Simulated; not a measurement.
# HfO2: Mo on a Hf site, part 3 of 4

Aim: put Mo on a Hf site into a supercell of HfO2 (Pca2_1 host), relax it, and see where its spin, its levels and any extra charge sit.

DFT PBE, scalar-relativistic, plane waves, PAW. Earlier steps stand in the parts before.

**5. Energy-resolved densities of the defect cell**

Input file input.yaml:

```yaml
crystal:
  lattice:
    - [-5.219463, 5.004764, 5.032685]
    - [5.219463, -5.004764, 5.032685]
    - [5.219463, 5.004764, -5.032685]
  atoms:
    - { symbol: Mo, position: [0.2541851985, 0.1384508996, 0.1566102035], spin: 1.05 }
    - { symbol: Hf, position: [0.7568351555, 0.6395625016, 0.1516296699] }
    - { symbol: Hf, position: [0.7541504992, 0.1374946663, 0.6498814723] }
    - { symbol: Hf, position: [0.2549171932, 0.6374596923, 0.6501209054] }
    - { symbol: Hf, position: [0.0065445287, 0.1063853951, 0.3695033514] }
    - { symbol: Hf, position: [0.5036915035, 0.6036110808, 0.3652804409] }
    - { symbol: Hf, position: [0.5039343778, 0.1052565917, 0.8678510699] }
    - { symbol: Hf, position: [0.0050615924, 0.605208583, 0.866497392] }
    - { symbol: Hf, position: [0.9876000607, 0.3871855566, 0.132024422] }
    - { symbol: Hf, position: [0.4867391284, 0.8895501725, 0.1317486209] }
    - { symbol: Hf, position: [0.4875292749, 0.3891399638, 0.6337938593] }
    - { symbol: Hf, position: [0.9883922939, 0.8881723701, 0.6358642004] }
    - { symbol: Hf, position: [0.7351515616, 0.3541306565, 0.3479913312] }
    - { symbol: Hf, position: [0.2375549162, 0.8553882135, 0.348045272] }
    - { symbol: Hf, position: [0.2375176678, 0.3544098262, 0.8529802983] }
    - { symbol: Hf, position: [0.7379591614, 0.8563747437, 0.8497565283] }
    - { symbol: O, position: [0.2265851686, 0.3728929847, 0.2183225341], spin: 0.02 }
    - { symbol: O, position: [0.7279866164, 0.8766480425, 0.2204515355] }
    - { symbol: O, position: [0.7243554113, 0.3733776888, 0.7207994188] }
    - { symbol: O, position: [0.2249930508, 0.8720811595, 0.7219203175] }
    - { symbol: O, position: [0.9835311048, 0.012789719, 0.1031817603], spin: 0.01 }
    - { symbol: O, position: [0.4783014822, 0.5083834304, 0.1019451239] }
    - { symbol: O, position: [0.4743611848, 0.0030430637, 0.6019172326] }
    - { symbol: O, position: [0.974523284, 0.5029860075, 0.6009439677] }
    - { symbol: O, position: [0.4716551365, 0.1161050435, 0.0974451624], spin: 0.01 }
    - { symbol: O, position: [0.975661264, 0.6143987369, 0.0967218937] }
    - { symbol: O, position: [0.9760907162, 0.1133957081, 0.5994349362] }
    - { symbol: O, position: [0.4747278699, 0.6143270564, 0.5972145364] }
    - { symbol: O, position: [0.7246277215, 0.3782397432, 0.1103141374] }
    - { symbol: O, position: [0.2232759499, 0.8799471722, 0.1076185848], spin: 0.02 }
    - { symbol: O, position: [0.2240962263, 0.3773597371, 0.6114938718] }
    - { symbol: O, position: [0.7232179544, 0.8776275761, 0.6104294245] }
    - { symbol: O, position: [0.2683518145, 0.1269790611, 0.4020197879], spin: 0.01 }
    - { symbol: O, position: [0.7663924363, 0.6272571789, 0.4037709237] }
    - { symbol: O, position: [0.7659856768, 0.1279121292, 0.9029560513] }
    - { symbol: O, position: [0.2667717844, 0.6277486699, 0.9032996295] }
    - { symbol: O, position: [0.5115420145, 0.3604461695, 0.3858097996], spin: 0.02 }
    - { symbol: O, position: [0.0181612942, 0.8649083201, 0.3904429414] }
    - { symbol: O, position: [0.0155997809, 0.3634854717, 0.8882239174] }
    - { symbol: O, position: [0.5172421701, 0.8649914632, 0.8901079942] }
    - { symbol: O, position: [0.6523515544, 0.1235498776, 0.3978406047] }
    - { symbol: O, position: [0.1525159103, 0.6227942912, 0.3971408209] }
    - { symbol: O, position: [0.154604699, 0.1219688775, 0.9034247832], spin: 0.04 }
    - { symbol: O, position: [0.65375751, 0.6255990149, 0.8990801879] }
    - { symbol: O, position: [0.9007661838, 0.2531764623, 0.2776869793] }
    - { symbol: O, position: [0.4012748237, 0.7544856525, 0.2767165641] }
    - { symbol: O, position: [0.4004588706, 0.2533222059, 0.7771775519] }
    - { symbol: O, position: [0.8972043707, 0.7508240092, 0.7758692808] }
magnetization:
  spin_polarized: true
basis:
  ecutwfc: 420
  fft_grid_basis: typed
kpoints:
  mp_grid: { grid: [2, 2, 2] }
hamiltonian:
  xc: pbe
  pseudopotentials: { kind: paw }
scf:
  occupations: { method: gaussian, width: 0.05 }
  n_extra_bands: 18
output:
  forces: true
  stress: false
  eigenvalues: true
  bader: false
  write_density: false
  volumetric_format: npy
  populations: true
  band_densities:
    - { e_range: [-1.29, -0.68] }
    - { e_range: [0.68, 1.29] }
    - { e_range: [-0.88, -0.66] }
    - { e_range: [0.66, 0.91] }
  dos:
    e_range: [-30, 8]
    de: 0.02
    method: { smearing: { sigma: 0.03, scheme: gaussian } }
    projected: { site_lists: { Hf: [Hf], Mo: [Mo], O: [O] } }
checkpoint:
  read: start.run
  write: ck
  compress: false
  write_wavefunctions: false
  write_every: 100000
```

Run with:

```bash
$ dft run input.yaml --threads 4 --pin off --max-ram 10240MiB --backend cpu --events-out ev --progress --plain --runs-dir out
```

The program printed (excerpt; [...] marks lines left out):

```text
Warning: the band count 316 (scf.n_extra_bands) hosts the net moment |M| = 1.1800 μB (N_el = 596) but caps the reachable moment at 2·n_bands − N_el = 36.0000 μB, below the 359 bands that the automatic rule leaves for it — a moment growing past the seed, or the majority channel's smearing [...]
Warning: checkpoint.read: spin seed differs: saved a6eaf55e3bcf…, current 950d0644e80c…; the loaded state replaces the seed-built initial guess (but the starting_ns of a DFT+U solve that opens without the state's occupation matrices), so the run may converge into the producing seed's [...]
Warning: RAYON_NUM_THREADS=4 ignored (pool sized by the plan → 4); use --threads N
[...]
    38      O      6.6591     0.0024
    39      O      6.6612    -0.0002
    40      O      6.6615     0.0007
    41      O      6.6668     0.0004
    42      O      6.6632     0.0415
    43      O      6.6644     0.0009
    44      O      6.6650     0.0015
    45      O      6.6649     0.0029
    46      O      6.6632     0.0011
    47      O      6.6591     0.0009
  spilling = 0.002532 (of n_electrons = 596.000000)
--- Band densities, each state counted as filled ---
  window                                       electrons  max residual (eV)  cut levels
  e_range: [-1.29, -0.68]            2.000000 + 0.000000             1.5e-6           0
  e_range: [0.68, 1.29]              1.000000 + 2.625000             2.0e-6           0
  e_range: [-0.88, -0.66]            2.000000 + 0.000000             1.5e-6           0
  e_range: [0.66, 0.91]              1.000000 + 2.000000             2.0e-6           0
```

Run time: 3.5 min. Hardware: 4 threads of Intel Xeon Platinum 8375C at 2.90GHz (Ice Lake), shared host; peak memory 5 GiB.

A state near the Fermi level.

The state is localised: about 90 % lies on the atoms within 3.2 Å of the site, which are 15 % of all atoms; mostly on the Mo atom at the site (60 %) and one O atom 2.0 Å from the site (under 10 %). Its character is Mo 4d (70 %) and O 2p (25 %). The window holds 2 spin-orbitals, filled, all of one spin. The perfect supercell's gap is 4.5 eV at this level.

A state near the Fermi level.

- The state is localised: about 85 % lies on the atoms within 3.2 Å of the site, which are 15 % of all atoms; mostly on the Mo atom at the site (60 %) and one O atom 2.1 Å from the site (under 10 %).
- Its character is Mo 4d (70 %), O 2p (15 %) and Hf 5d (15 %).
- The window holds 3 spin-orbitals, empty.
- The perfect supercell's gap is 4.5 eV at this level.

(Part 3 of 4 ends here.)
